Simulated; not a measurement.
# ScSi2: response to strain

ScSi2 is deformed so: equal xy, yz and zx engineering shear strains of -1 %. What stress and forces result, by LAPW, PAW and all-electron datasets made for the crystal?

Method: DFT PBEsol, scalar-relativistic.

## (1) Starting point

It takes space group P6/mmm (No. 191, hexagonal). Conventional cell: a = 3.660 Å, b = 3.660 Å, c = 3.870 Å, α = 90.00°, β = 90.00°, γ = 120.00°. Around Sc (site symmetry 6/mmm) lie 12 Si at 2.87 Å. Si (site symmetry -6m2) has 3 Si at 2.11 Å and 6 Sc at 2.87 Å in its first shell of neighbours.

Coordinates:

```cif
data_structure
_symmetry_space_group_name_H-M 'P 1'
_symmetry_Int_Tables_number 1
_cell_length_a 3.6600
_cell_length_b 3.6600
_cell_length_c 3.8700
_cell_angle_alpha 90.000
_cell_angle_beta 90.000
_cell_angle_gamma 120.000
_cell_volume 44.90
loop_
_atom_site_label
_atom_site_type_symbol
_atom_site_fract_x
_atom_site_fract_y
_atom_site_fract_z
_atom_site_occupancy
Sc1 Sc 0.00000 0.00000 0.00000 1
Si1 Si 0.33333 0.66667 0.50000 1
Si2 Si 0.66667 0.33333 0.50000 1
```

Atoms are numbered in the order of the input: Sc1, Si2, Si3.

## (2) The deformed structure

Space group P6/mmm before, P-1 after.

## (3) LAPW, all electrons

Input file input.yaml:

```yaml
crystal:
  lattice:
    - [3.6599987106, -0.0182999936, -0.0182999936]
    - [-1.8458476146, 3.178801858, -0.0066982625]
    - [-0.01935, -0.01935, 3.87]
  atoms:
    - { symbol: Sc, position: [0.0, 0.0, 0.0] }
    - { symbol: Si, position: [0.3333333333, 0.6666666667, 0.5] }
    - { symbol: Si, position: [0.6666666667, 0.3333333333, 0.5] }
kpoints:
  mp_grid: { grid: [13, 13, 11] }
  band_path:
    path:
      - [0.0, 0.0, 0.0]
      - [0.0, 0.0, 0.5]
      - [-0.5, 0.5, 0.0]
      - [0.0, 0.0, 0.0]
      - [0.0, -0.5, 0.0]
      - [-0.5, 0.0, 0.5]
      - [0.0, 0.0, 0.0]
      - [-0.5, 0.0, 0.0]
      - [0.0, -0.5, 0.5]
    npoints: 5
scf:
  occupations: { method: fermi_dirac, width: 0.05 }
hamiltonian:
  xc: pbesol
  pseudopotentials: { kind: all_electron, lapw: { basis_error: 0.001 } }
output:
  forces: true
  stress: true
  eigenvalues: true
```

The run is started by

```sh
dft run input.yaml --threads 1 --pin off --max-ram 4096MiB --backend cpu --events-out ev --progress --plain --runs-dir out
```

The log of the run, cut to the lines that bear on the results:

```text
LAPW: plane waves up to 8.947 Å⁻¹, error target 1.0e-3 eV per atom; small_component_spin mean_spin; Si in spheres of 1.052 Å, 12 of its electrons in bands, Dirac shells []; Sc in spheres of 1.204 Å, 19 of its electrons in bands, Dirac shells []
[...]
Pseudopotentials: kind: all_electron
Pseudopotential: Sc, LAPW, valence charge 19, Koelling and Harmon's equation, gaussian nucleus
Pseudopotential: Si, LAPW, valence charge 12, Koelling and Harmon's equation, gaussian nucleus
Functional definition: PBEsol
[...]
Crystal: 3 atoms, lattice volume = 44.892 Å³
Basis set: ecut = 305.0032424552235 eV, 551 PW (Γ), exchange–correlation at level 2
Bands: 26, of which v1, the nominal top of the filled ones, is band 22 counted from 1 (21 counted from 0)
Symmetry: 2 space group operations
Space group: P-1 (ITA 2), of the structure as read, at distance tolerance 3.6e-5 Å
k-points: 930 of 1859
[...]
SCF iter   1: F=—  HF=-36528.042369 eV  |F-HF|=—  |Δ(HF+E_count)|=         —  Δρ=3.84e-2  dr2=1.30e0  ethr=3.00e-3  ⟨swp⟩=2.0  Hψ=159652  notcnv=0
[...]
the basis was enlarged: its passes take 277.3 KiB over the memory plan, 1 of 1 planned eigensolver slots
[...]
SCF iter   9: F=-36527.657058 eV  HF=-36527.657058 eV  |F-HF|=5.95e-9  |Δ(HF+E_count)|=   1.46e-7  Δρ=4.27e-6  dr2=1.31e-8  ethr=9.24e-10  ⟨swp⟩=2.3  Hψ=69927  notcnv=0
[...]
NSCF: frozen V_eff on 41 k-points
SCF converged after 9 iterations
Free energy (F): -36527.657058 eV
[...]
E sigma→0 (E₀):  -36527.649448 eV
Entropy (-TS):   -0.015219 eV (-5.073 meV/atom)
Fermi energy:    13.806921 eV
[...]
--- Forces (eV/Å), atoms counted from 1 ---
  atom   1  Sc     0.00000000     0.00000000     0.00000000
  atom   2  Si     0.27012862     0.00259604    -0.00277065
  atom   3  Si    -0.27012862    -0.00259604     0.00277065
[...]
--- Stress (GPa, compression-positive) ---
       33.980350       0.757191       0.504792
        0.757191      33.904629       0.509065
        0.504792       0.509065      -2.764298
  P = ⅓ Tr σ = 21.7069 GPa (217.069 kbar)
--- Band table (eV; the first three rows and the last of 930) ---
  k-point 0: bands = ["-454.1957", "-368.4685", "-368.4671", "-368.4568", "-120.0424", "-120.0162", "-76.3373", "-76.3370", "-76.2827", "-76.2678", "-76.2664", "-76.2622", "-35.5394", "-14.3346", "-14.2685", "-14.2603", "-0.0167", "10.2789", "10.3459", "10.4105", "11.7130", "14.8061", [...]
[...]
```

Run time: 4.6 min. Hardware: 1 thread of Arm Neoverse V1, shared host; peak memory 2.8 GiB.

In short: pressure 21.71 GPa; no gap; largest force 0.270 eV/Å.

## (4) PAW on the default files

Input file input.yaml:

```yaml
crystal:
  lattice:
    - [3.6599987106, -0.0182999936, -0.0182999936]
    - [-1.8458476146, 3.178801858, -0.0066982625]
    - [-0.01935, -0.01935, 3.87]
  atoms:
    - { symbol: Sc, position: [0.0, 0.0, 0.0] }
    - { symbol: Si, position: [0.3333333333, 0.6666666667, 0.5] }
    - { symbol: Si, position: [0.6666666667, 0.3333333333, 0.5] }
kpoints:
  mp_grid: { grid: [13, 13, 11] }
scf:
  occupations: { method: fermi_dirac, width: 0.05 }
hamiltonian:
  xc: pbesol
  pseudopotentials: { kind: paw }
output:
  forces: true
  stress: true
  eigenvalues: true
  efg: { contact_densities: true }
```

The run is started by

```sh
dft run input.yaml --threads 1 --pin off --max-ram 4096MiB --backend cpu --events-out ev --progress --plain --runs-dir out
```

The log of the run:

```text
Engine: dft
Pseudopotentials: kind: paw
Pseudopotential: Sc, paw, valence charge 11, recommended cutoff 420 eV (normal)
Pseudopotential: Si, paw, valence charge 4, recommended cutoff 420 eV (normal)
Functional definition: PBEsol
  exchange = pbesol_x
  correlation = pbesol_c
Crystal: 3 atoms, lattice volume = 44.892 Å³
Basis set: ecut = 420 eV, 875 PW (Γ), exchange–correlation on 50×50×54 points (8 copies of the dense FFT grid, shifted against one another)
Bands: 14, of which v1, the nominal top of the filled ones, is band 10 counted from 1 (9 counted from 0)
Symmetry: 2 space group operations
Space group: P-1 (ITA 2), of the structure as read, at distance tolerance 3.6e-5 Å
k-points: 930 of 1859
Non-local potential: Sc, projectors of the file, l = 0: 3, l = 1: 2, l = 2: 3, l = 3: 1
Non-local potential: Si, projectors of the file, l = 0: 2, l = 1: 2, l = 2: 2
PAW form: soft (Blöchl's): semilocal exchange-correlation on the pseudo side does not see the compensation charge
PAW frozen core: Sc, regenerated for the run's functional, and the local potential with it (the file was generated under x = pbe(κ = 0.804, μ = 0.2195149727645171), c = pbe(β = 0.06672455060314922))
PAW frozen core: Si, regenerated for the run's functional, and the local potential with it (the file was generated under x = pbe(κ = 0.804, μ = 0.2195149727645171), c = pbe(β = 0.06672455060314922))
PAW one-centre angular grid: Sc, 590 points (default); XC on 64 Gauss nodes
PAW one-centre angular grid: Si, 110 points (default); XC on 64 Gauss nodes
Initial density: superposition of atomic densities (neutral atoms: chi_scale 0, normalization atom), corrected by the library's trained network
Initial wavefunctions: pseudopotential atomic-orbital guess
Functional: x = pbesol(κ = 0.804, μ = 0.12345679012345678), c = pbesol(β = 0.046)
SCF iter   1: F=—  HF=-3354.958034 eV  |F-HF|=—  |Δ(HF+E_count)|=         —  Δρ=2.65e-3  dr2=5.21e-3  ethr=1.77e-3  ⟨swp⟩=5.2  Hψ=77421  notcnv=0
preconditioner: auto → none  [metal: Δε(μ)=0.001 eV  Ē_g=7.622 eV  σ=0.050 eV  W_gap=0.00  n_scr=8 (ndim 8)  ℏωp=18.4 eV  f_vac=0.000  D(μ)=1.95/eV (n_scr^D=20)  sad-step TF]
SCF iter   2: F=—  HF=-3354.957124 eV  |F-HF|=—  |Δ(HF+E_count)|=   9.10e-4  Δρ=1.60e-3  dr2=2.29e-3  ethr=2.74e-5  ⟨swp⟩=1.3  Hψ=20970  notcnv=0
SCF iter   3: F=—  HF=-3354.956652 eV  |F-HF|=—  |Δ(HF+E_count)|=   4.72e-4  Δρ=1.99e-4  dr2=1.85e-5  ethr=1.20e-5  ⟨swp⟩=2.4  Hψ=17128  notcnv=0
SCF iter   4: F=—  HF=-3354.956612 eV  |F-HF|=—  |Δ(HF+E_count)|=   4.05e-5  Δρ=3.64e-5  dr2=9.67e-7  ethr=9.76e-8  ⟨swp⟩=2.0  Hψ=20338  notcnv=0
SCF iter   5: F=—  HF=-3354.956611 eV  |F-HF|=—  |Δ(HF+E_count)|=   1.77e-7  Δρ=1.51e-5  dr2=3.11e-7  ethr=5.09e-9  ⟨swp⟩=2.0  Hψ=18111  notcnv=0
SCF iter   6: F=-3354.956611 eV  HF=-3354.956611 eV  |F-HF|=1.10e-8  |Δ(HF+E_count)|=   7.59e-8  Δρ=3.19e-6  dr2=1.30e-8  ethr=5.26e-10  ⟨swp⟩=2.7  Hψ=44894  notcnv=0
SCF 1 converged in 6 iterations: F = -3354.956611 eV  dr2 = 1.30e-8
SCF converged after 6 iterations
Free energy (F): -3354.956611 eV
Harris-Foulkes:  -3354.956611 eV  (|F-HF|=1.10e-8)
Internal energy: -3354.941384 eV  (E = F + TS)
E sigma→0 (E₀):  -3354.948997 eV
Entropy (-TS):   -0.015228 eV (-5.076 meV/atom)
Fermi energy:    12.539211 eV
--- Per-component energies (eV) ---
  E_band       = -90.956951
  E_kinetic    = 356.842179
  E_local      = -843.112901  (includes V_loc(G=0)·N_el)
  E_nonlocal   = 139.204138
  E_hartree    = 304.915416
  E_xc         = -219.795941
  E_vxc        = -231.398558  (∫ρ·V_xc dr)
  E_paw        = -1931.182197  (= ΣΔE_a)
  E_vpaw       = -122.324464  (= ΣTr[D̂ρ^β])
  E_aug_tail   = 0.000020  (compensation charges beyond the density's cutoff)
  E_ewald      = -1162.004245
  E_core_change = 0.192146  (= ΣΔE_core)
  E_smearing   = -0.015228  (= −TS)
  E_closure    = 0.000000  (closes the sum)
  Σ components = -3354.956611   (vs F -3354.956611, Δ=0.00e0)
--- Forces (eV/Å), atoms counted from 1 ---
  atom   1  Sc     0.00000000     0.00000000     0.00000000
  atom   2  Si     0.27075790     0.00258695    -0.00277872
  atom   3  Si    -0.27075790    -0.00258695     0.00277872
  max |Σ_I F_I| component: 0.00e0 eV/Å
--- Stress (GPa, compression-positive) ---
       34.155756       0.760750       0.504316
        0.760750      34.079715       0.508603
        0.504316       0.508602      -2.751920
  P = ⅓ Tr σ = 21.8279 GPa (218.279 kbar)
--- PAW observables at the nuclei: V_zz in 10²¹ V/m², potentials from the cell's mean, atoms counted from 1 ---
  atom   1  Sc V_zz =    -0.556339   η = 0.2715   by run symmetry: allowed
            electrostatic potential = -2372.093735 V   contact ρ = 48422.480668 e/Å³
  atom   2  Si V_zz =    +1.172924   η = 0.3418   by run symmetry: allowed
            electrostatic potential = -1364.864895 V   contact ρ = 12760.000568 e/Å³
  atom   3  Si V_zz =    +1.172924   η = 0.3418   by run symmetry: allowed
            electrostatic potential = -1364.864895 V   contact ρ = 12760.000568 e/Å³
--- Band table (eV; the first three rows and the last of 930) ---
  k-point 0: bands = ["-36.8036", "-15.6017", "-15.5351", "-15.5268", "-1.2821", "9.0141", "9.0817", "9.1462", "10.4439", "13.5368", "13.6693", "13.7994", "14.1795", "14.1965"]
  k-point 1: bands = ["-36.8033", "-15.6078", "-15.5347", "-15.5264", "-1.2229", "8.3639", "9.1325", "9.1963", "11.0685", "13.0234", "13.1242", "13.8118", "14.8289", "14.8911"]
  k-point 2: bands = ["-36.8026", "-15.6241", "-15.5335", "-15.5252", "-1.0562", "7.3496", "9.2794", "9.3410", "12.0207", "12.4024", "12.4937", "14.0079", "14.4615", "14.5070"]
  k-point 929: bands = ["-36.7926", "-15.6498", "-15.5857", "-15.5675", "1.2268", "3.5186", "7.4722", "9.2393", "10.3716", "12.3479", "13.7560", "14.3352", "15.1577", "15.4529"]
```

It took 31 s on 1 thread of Arm Neoverse V1, shared host; peak memory 0.77 GiB.

Read from it: pressure 21.83 GPa; no gap; largest force 0.271 eV/Å; Vzz Sc1 -0.56 (η = 0.27), Si2 1.17 (η = 0.34) (10²¹ V/m²).

## (5) Datasets made for this crystal

input.yaml, as its differences from that of step 4:

```diff
@@ -15,3 +15,3 @@
   xc: pbesol
-  pseudopotentials: { kind: paw }
+  pseudopotentials: { kind: all_electron, datasets: crystal }
 output:
```

The run is started by

```sh
dft run input.yaml --threads 1 --pin off --max-ram 4096MiB --backend cpu --events-out ev --progress --plain --runs-dir out
```

The log of the run:

```text
hamiltonian.pseudopotentials.datasets: crystal makes datasets for this crystal and solves the spheres of its atoms anew in each pass: cutoff 240.0 eV, the density's 960.0 eV; for an error of 0.50 meV an atom under PBE, 1.5 meV for the cell; an energy difference from a run of another recipe may be off by several times the error for the cell, under r2SCAN by more, where some 0.1 meV an atom stays at smaller errors; Si in spheres of 1.048 Å, 4 of its electrons in bands; Sc in spheres of 1.376 Å, 11 of its electrons in bands
Engine: dft
Pseudopotentials: kind: all_electron
Pseudopotential: Sc, paw, valence charge 11, recommended cutoff 240 eV (normal), Koelling and Harmon's equation, gaussian nucleus
Pseudopotential: Si, paw, valence charge 4, recommended cutoff 240 eV (normal), Koelling and Harmon's equation, gaussian nucleus
Functional definition: PBEsol
  exchange = pbesol_x
  correlation = pbesol_c
Crystal: 3 atoms, lattice volume = 44.892 Å³
Basis set: ecut = 240 eV, 391 PW (Γ), exchange–correlation on 40×40×40 points (8 copies of the dense FFT grid, shifted against one another)
Bands: 14, of which v1, the nominal top of the filled ones, is band 10 counted from 1 (9 counted from 0)
Symmetry: 2 space group operations
Space group: P-1 (ITA 2), of the structure as read, at distance tolerance 3.6e-5 Å
k-points: 930 of 1859
Non-local potential: Sc, projectors of the file, l = 0: 3, l = 1: 2, l = 2: 2
Non-local potential: Si, projectors of the file, l = 0: 1, l = 1: 1
PAW form: soft (Blöchl's): semilocal exchange-correlation on the pseudo side does not see the compensation charge
PAW one-centre angular grid: Sc, 590 points (default); XC on its mesh's 1957 points in the sphere
PAW one-centre angular grid: Si, 110 points (default); XC on its mesh's 1911 points in the sphere
Initial density: superposition of atomic densities (neutral atoms: chi_scale 0, normalization atom)
Initial wavefunctions: pseudopotential atomic-orbital guess
Functional: x = pbesol(κ = 0.804, μ = 0.12345679012345678), c = pbesol(β = 0.046)
iter 1 solved again at ethr=6.18e-3 eV; its pass at ethr=1.00e-1 eV (dr2=1.17e0 eV) is discarded
SCF iter   1: F=—  HF=-36528.051296 eV  |F-HF|=—  |Δ(HF+E_count)|=         —  Δρ=4.54e-2  dr2=1.63e0  ethr=6.18e-3  ⟨swp⟩=3.5  Hψ=79552  notcnv=0
preconditioner: auto → none  [metal: Δε(μ)=0.007 eV  Ē_g=8.270 eV  σ=0.050 eV  W_gap=0.03  n_scr=8 (ndim 8)  ℏωp=18.4 eV  f_vac=0.006  D(μ)=1.04/eV (n_scr^D=8)  sad-step TF]
SCF iter   2: F=—  HF=-36527.701433 eV  |F-HF|=—  |Δ(HF+E_count)|=   3.50e-1  Δρ=2.25e-2  dr2=3.18e-1  ethr=6.18e-3  ⟨swp⟩=4.1  Hψ=33706  notcnv=0  defer=38
iter 3 solved again at ethr=5.24e-5 eV; its pass at ethr=1.68e-3 eV (dr2=9.96e-3 eV) is discarded
SCF iter   3: F=—  HF=-36527.650601 eV  |F-HF|=—  |Δ(HF+E_count)|=   5.08e-2  Δρ=4.85e-3  dr2=1.21e-2  ethr=5.24e-5  ⟨swp⟩=3.8  Hψ=75693  notcnv=0  defer=311
eigensolver tolerance schedule calibrated: the retry pair's looser diagonalisation under-reported the residual by θ = 0.18 (0.12/decade); ethr = c·dr2/N_el runs at the constant in force after the calibration composes with the one it found (an armed cap, an earlier calibration), c = 7.3e-2
SCF iter   4: F=—  HF=-36527.656653 eV  |F-HF|=—  |Δ(HF+E_count)|=   6.05e-3  Δρ=1.63e-3  dr2=2.03e-3  ethr=4.66e-5  ⟨swp⟩=3.3  Hψ=32595  notcnv=0  defer=41
SCF iter   5: F=—  HF=-36527.658123 eV  |F-HF|=—  |Δ(HF+E_count)|=   1.47e-3  Δρ=7.30e-4  dr2=3.30e-4  ethr=7.83e-6  ⟨swp⟩=3.2  Hψ=36380  notcnv=0  defer=37
SCF iter   6: F=—  HF=-36527.658108 eV  |F-HF|=—  |Δ(HF+E_count)|=   1.55e-5  Δρ=3.10e-4  dr2=8.51e-5  ethr=1.27e-6  ⟨swp⟩=4.0  Hψ=29340  notcnv=0
SCF iter   7: F=—  HF=-36527.658085 eV  |F-HF|=—  |Δ(HF+E_count)|=   2.24e-5  Δρ=2.80e-5  dr2=2.20e-7  ethr=3.28e-7  ⟨swp⟩=4.0  Hψ=25884  notcnv=0
SCF iter   8: F=—  HF=-36527.658086 eV  |F-HF|=—  |Δ(HF+E_count)|=   2.06e-7  Δρ=1.62e-5  dr2=1.87e-7  ethr=8.50e-10  ⟨swp⟩=4.4  Hψ=37377  notcnv=0
SCF iter   9: F=-36527.658085 eV  HF=-36527.658085 eV  |F-HF|=1.47e-9  |Δ(HF+E_count)|=   5.73e-8  Δρ=2.00e-6  dr2=1.43e-9  ethr=7.24e-10  ⟨swp⟩=3.7  Hψ=25789  notcnv=0  defer=3
SCF 1 converged in 9 iterations: F = -36527.658084 eV  dr2 = 1.43e-9
  Residual-converged pass: ⟨swp⟩=4.0  Hψ=35063  notcnv=0  max |occ|·‖R‖ = 6.4e-6 eV (tolerance 6.5e-6 eV)  dr2=2.10e-9  dr2_onsite=3.26e-9  max |Δocc| = 1.9e-9
SCF converged after 9 iterations
Free energy (F): -36527.658084 eV
Harris-Foulkes:  -36527.658084 eV  (|F-HF|=1.47e-9)
Internal energy: -36527.642864 eV  (E = F + TS)
E sigma→0 (E₀):  -36527.650474 eV
Entropy (-TS):   -0.015220 eV (-5.073 meV/atom)
Past the cutoff: the bands carry plane waves up to 1.75 times it, of which those up to 1.5 times it add -0.000275 eV an atom, each by itself; the spheres take 0.000172 eV an atom off the energy for waves past 1.75 times it
By the cutoff:   a pressure is off by up to 0.006 GPa (1.2 times the spheres' own share and the shells' term, over an atom's volume, and 0.004 GPa: a bound that held against runs at twice the plane waves)
Past the cutoffs: a stress includes 0.0009 GPa for waves and charges beyond them, in addition to the slope of what the spheres take
In the spheres:  the bands' charges fall short by 4.2e-6 e at most (sound up to 1e-3)
Fermi energy:    13.806926 eV
--- Per-component energies (eV) ---
  The terms above E_closure are by the made datasets' own strengths, without shells solved beside the bands.
--- Forces (eV/Å), atoms counted from 1 ---
  atom   1  Sc     0.00000000     0.00000000     0.00000000
  atom   2  Si     0.27010752     0.00257851    -0.00277066
  atom   3  Si    -0.27010752    -0.00257851     0.00277066
  max |Σ_I F_I| component: 0.00e0 eV/Å
--- Stress (GPa, compression-positive) ---
       33.973813       0.757161       0.504856
        0.757161      33.898172       0.509139
        0.504856       0.509139      -2.766587
  P = ⅓ Tr σ = 21.7018 GPa (217.018 kbar)
--- PAW observables at the nuclei: V_zz in 10²¹ V/m², potentials from the cell's mean, atoms counted from 1 ---
  atom   1  Sc V_zz =    -0.608302   η = 0.2733   by run symmetry: allowed
            electrostatic potential = -2370.747234 V   contact ρ = 48467.833147 e/Å³
  atom   2  Si V_zz =    +0.996735   η = 0.3996   by run symmetry: allowed
            electrostatic potential = -1362.991545 V   contact ρ = 12768.901428 e/Å³
  atom   3  Si V_zz =    +0.996735   η = 0.3996   by run symmetry: allowed
            electrostatic potential = -1362.991545 V   contact ρ = 12768.901428 e/Å³
--- Band table (eV; the first three rows and the last of 930) ---
  k-point 0: bands = ["-35.5392", "-14.3345", "-14.2683", "-14.2601", "-0.0167", "10.2790", "10.3459", "10.4105", "11.7130", "14.8062", "14.9376", "15.0650", "15.4467"]
  k-point 1: bands = ["-35.5390", "-14.3406", "-14.2679", "-14.2596", "0.0424", "9.6295", "10.3967", "10.4605", "12.3368", "14.2926", "14.3931", "15.0745", "16.0971"]
  k-point 2: bands = ["-35.5383", "-14.3569", "-14.2667", "-14.2584", "0.2090", "8.6156", "10.5435", "10.6051", "13.2887", "13.6712", "13.7623", "15.2705", "15.7278"]
  k-point 929: bands = ["-35.5282", "-14.3829", "-14.3185", "-14.3007", "2.4909", "4.7824", "8.7364", "10.5047", "11.6392", "13.6148", "15.0242", "15.6027", "16.4239"]
```

Run time: 89 s. Hardware: 1 thread of Arm Neoverse V1, shared host; peak memory 1.4 GiB.

In short: pressure 21.70 GPa; no gap; largest force 0.270 eV/Å; Vzz Sc1 -0.61 (η = 0.27), Si2 1.00 (η = 0.40) (10²¹ V/m²).

## (6) Stress and forces compared

Stress (GPa, compression positive):

```
          method     xx     yy     zz    yz    xz    xy
            LAPW  33.98  33.90  -2.76  0.51  0.50  0.76
             PAW  34.16  34.08  -2.75  0.51  0.50  0.76
crystal datasets  33.97  33.90  -2.77  0.51  0.50  0.76
```

Forces (eV/Å):

```
atom  LAPW x  LAPW y  LAPW z   PAW x   PAW y   PAW z  crystal datasets x  crystal datasets y  crystal datasets z
 Sc1   0.000   0.000   0.000   0.000   0.000   0.000               0.000               0.000               0.000
 Si2   0.270   0.003  -0.003   0.271   0.003  -0.003               0.270               0.003              -0.003
 Si3  -0.270  -0.003   0.003  -0.271  -0.003   0.003              -0.270              -0.003               0.003
```

```
          method  pressure (GPa)  largest force (eV/Å)  Vzz Sc1 (10²¹ V/m²)  Vzz Si2 (10²¹ V/m²)  SCF cycles, by the record's count
            LAPW           21.71                 0.270                    –                    –                                  9
             PAW           21.83                 0.271                -0.56                 1.17                                  6
crystal datasets           21.70                 0.270                -0.61                 1.00                                  9
```

## (7) What came out

| quantity | value |
| --- | --- |
| pressure | LAPW 21.71, PAW 21.83, crystal datasets 21.70 GPa |
| largest shear or deviatoric stress (LAPW) | 24.47 GPa |

The largest part of the stress beyond the pressure is 24.47 GPa in size, in the zz component; the atoms are carried along and not relaxed. No run of the undeformed cell stands beside it, so pressure and stress hold what the given cell had before the change, as far as its symmetry allows. PAW: stress within 0.18 GPa of LAPW, forces within 1 meV/Å. Crystal datasets: stress within 0.01 GPa of LAPW, forces within 1 meV/Å.
